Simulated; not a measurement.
# SiGeO (triplet): geometry optimisation

Where does this start of SiGeO (triplet) end when it is relaxed?

Method: UKS PBE0/def2-TZVP; program: unnamed code, Gaussian basis.

### 1 The system as given

3 atoms, charge 0, spin multiplicity 3.

Atoms are counted from 1 here; the program's logs count them from 0.

Bond lengths: Ge1–Si2 2.250 Å, Si2–O3 1.515 Å. Angles: Ge1–Si2–O3 180.0°.

The start was built by rule and, where that kept it together, relaxed with GFN2-xTB. Sticks and bond lists go by distance. No spin-orbit coupling is included. 

### 2 The run

Contents of in.yaml:

```yaml
crystal:
  periodic: [false, false, false]
  atoms:
    - {symbol: Ge, position_ang: [0.000000, 0.000000, -2.005101]}
    - {symbol: Si, position_ang: [0.000000, 0.000000, 0.245166]}
    - {symbol: O, position_ang: [0.000000, 0.000000, 1.759935]}
basis:
  gaussian: {orbitals: def2-TZVP}
magnetization: {spin_polarized: true, initial_magnetization: 2}
hamiltonian: {xc: pbe0}
relax: {f_tol: 0.004, max_steps: 80}
```

Command:

```bash
dft run in.yaml --threads 1 --pin off --events-out ev --progress --plain --max-ram 2176MiB
```

Output:

```text
Functional definition: PBE0
  name "PBE0"
  cite "Adamo & Barone, J. Chem. Phys. 110, 6158 (1999) doi:10.1063/1.478522"
  cite "Perdew, Burke & Ernzerhof, Phys. Rev. Lett. 77, 3865 (1996) doi:10.1103/PhysRevLett.77.3865"
  parent pbe
  parameter a = 0.25
  parameter kappa = 0.804
  parameter beta = 0.06672455060314922
  exchange = (1 - a)*pbe_x(kappa = kappa, mu = beta*pi^2/3) + a*exact_x
  correlation = pbe_c(beta = beta)
820 factors; their error is unknown
mean field evaluation 1: about -66420.5520 eV, gradient 4.8e1 eV
mean field evaluation 2: about -66215.2500 eV, gradient 1.5e2 eV
mean field evaluation 4: about -66428.6625 eV, gradient 1.2e1 eV
mean field evaluation 8: about -66429.7900 eV, gradient 1.5e-1 eV
mean field evaluation 16: about -66430.1034 eV, gradient 9.4e-4 eV
mean field -66430.10336753 eV, -2441.2612708154 hartree, gradient 1.1e-5 eV, S^2 2.006346; 0 other end points of the search recorded, 0 dependent functions left out
the calculation of the forces begins
reference -66430.10339012 eV, -2441.2612716455 hartree; 28, 26 occupied and 88, 90 virtual orbitals, 820 factors
relax step   1: F+E_penalty+E_count = -66430.10336753 eV  Δ(F+E_penalty+E_count) = +0.000e0 eV  max|allowed force component| = 9.470e-1 eV/Å  Δτ_max = 0.0000 Å  (37 SCF iters, accepted)
these checks for a lower state are left out or cut short: starts, cluster_reference, orbital_swaps, neighbouring_geometries, increment
820 factors; their error is unknown
mean field -66430.13825039 eV, -2441.2625527370 hartree, gradient 2.0e-5 eV, S^2 2.006001; 0 other end points of the search recorded, 0 dependent functions left out
the calculation of the forces begins
reference -66430.13827322 eV, -2441.2625535758 hartree; 28, 26 occupied and 88, 90 virtual orbitals, 820 factors
relax step   2: F+E_penalty+E_count = -66430.13825039 eV  Δ(F+E_penalty+E_count) = -3.488e-2 eV  max|allowed force component| = 2.718e-1 eV/Å  Δτ_max = 0.0407 Å  (39 SCF iters, accepted)
these checks for a lower state are left out or cut short: starts, cluster_reference, orbital_swaps, neighbouring_geometries, increment
820 factors; their error is unknown
mean field evaluation 32: about -66429.8292 eV, gradient 3.4e-3 eV
mean field -66430.14088978 eV, -2441.2626497327 hartree, gradient 9.8e-6 eV, S^2 2.005887; 0 other end points of the search recorded, 0 dependent functions left out
the calculation of the forces begins
reference -66430.14091269 eV, -2441.2626505747 hartree; 28, 26 occupied and 88, 90 virtual orbitals, 820 factors
relax step   3: F+E_penalty+E_count = -66430.14088978 eV  Δ(F+E_penalty+E_count) = -2.639e-3 eV  max|allowed force component| = 4.768e-2 eV/Å  Δτ_max = 0.0141 Å  (38 SCF iters, accepted)
these checks for a lower state are left out or cut short: starts, cluster_reference, orbital_swaps, neighbouring_geometries, increment
820 factors; their error is unknown
mean field -66430.14083030 eV, -2441.2626475468 hartree, gradient 1.9e-5 eV, S^2 2.005863; 0 other end points of the search recorded, 0 dependent functions left out
the calculation of the forces begins
reference -66430.14085322 eV, -2441.2626483893 hartree; 28, 26 occupied and 88, 90 virtual orbitals, 820 factors
relax step   4: F+E_penalty+E_count = -66430.14083030 eV  Δ(F+E_penalty+E_count) = +5.948e-5 eV  max|allowed force component| = 9.961e-2 eV/Å  Δτ_max = 0.0012 Å  (33 SCF iters, rejected (line search))
these checks for a lower state are left out or cut short: starts, cluster_reference, orbital_swaps, neighbouring_geometries, increment
820 factors; their error is unknown
mean field -66430.14091324 eV, -2441.2626505948 hartree, gradient 3.9e-5 eV, S^2 2.005877; 0 other end points of the search recorded, 0 dependent functions left out
the calculation of the forces begins
reference -66430.14093616 eV, -2441.2626514371 hartree; 28, 26 occupied and 88, 90 virtual orbitals, 820 factors
relax step   5: F+E_penalty+E_count = -66430.14091324 eV  Δ(F+E_penalty+E_count) = -2.346e-5 eV  max|allowed force component| = 9.127e-3 eV/Å  Δτ_max = 0.0006 Å  (27 SCF iters, accepted)
these checks for a lower state are left out or cut short: starts, cluster_reference, orbital_swaps, neighbouring_geometries, increment
820 factors; their error is unknown
mean field -66430.14091778 eV, -2441.2626507618 hartree, gradient 2.7e-5 eV, S^2 2.005872; 0 other end points of the search recorded, 0 dependent functions left out
the calculation of the forces begins
reference -66430.14094070 eV, -2441.2626516041 hartree; 28, 26 occupied and 88, 90 virtual orbitals, 820 factors
relax step   6: F+E_penalty+E_count = -66430.14091778 eV  Δ(F+E_penalty+E_count) = -4.542e-6 eV  max|allowed force component| = 1.349e-4 eV/Å  Δτ_max = 0.0007 Å  (26 SCF iters, accepted)
820 factors; their error is unknown
mean field evaluation 64: about -66429.8221 eV, gradient 1.1e0 eV
mean field -66430.14091778 eV, -2441.2626507618 hartree, gradient 2.7e-5 eV, S^2 2.005872; 1 other end points of the search recorded, 0 dependent functions left out
the calculation of the forces begins
reference -66430.14094070 eV, -2441.2626516041 hartree; 28, 26 occupied and 88, 90 virtual orbitals, 820 factors
Total energy: -66430.14094070 eV, -2441.2626516041 hartree
Atom 0 at    -0.000000     0.000000    -2.061217 Å, force     0.000000     0.000000     0.000025 eV/Å
Atom 1 at     0.000000    -0.000000     0.273743 Å, force    -0.000000    -0.000000     0.000109 eV/Å
Atom 2 at    -0.000000     0.000000     1.787475 Å, force     0.000000     0.000000    -0.000135 eV/Å
Dipole moment:     0.000000     0.000000    -0.703120 e Å
```

It took 19 s on 1 thread of Intel Xeon 6975P-C, shared host; peak memory 0.28 GiB.

Energy and force along the way:

```
step  energy from step 1 (eV)  largest force component (eV/Å)
   1                   0.0000                          0.9470
   2                  -0.0349                          0.2718
   3                  -0.0375                          0.0477
   4                  -0.0375                          0.0996
   5                  -0.0375                          0.0091
   6                  -0.0376                          0.0001
```

Bonds that changed most:

```
   bond  before (Å)  after (Å)  change (Å)
Ge1–Si2       2.250      2.335      +0.085
 Si2–O3       1.515      1.514      -0.001
```

Mulliken charges at the end point, from the report:

```
atom  value (e)
 Ge1      -0.05
 Si2       0.46
  O3      -0.42
```

At the end: Bond lengths: Ge1–Si2 2.335 Å, Si2–O3 1.514 Å. Angles: Ge1–Si2–O3 180.0°.

### 3 Results

| quantity | value |
| --- | --- |
| steps | 6 |
| energy gained | 0.038 eV |
| shift from the start (rms) | 0.040 Å |
| total energy | -66430.1409 eV |
| dipole moment | 3.38 D |
| ⟨S²⟩ | 2.006 |

What this shows: The bonds of the start are those of the end. Ge1–Si2 went from 2.250 to 2.335 Å. No vibrations were run, so this is a stationary point, not a proven minimum, and this spin need not be the ground state's.
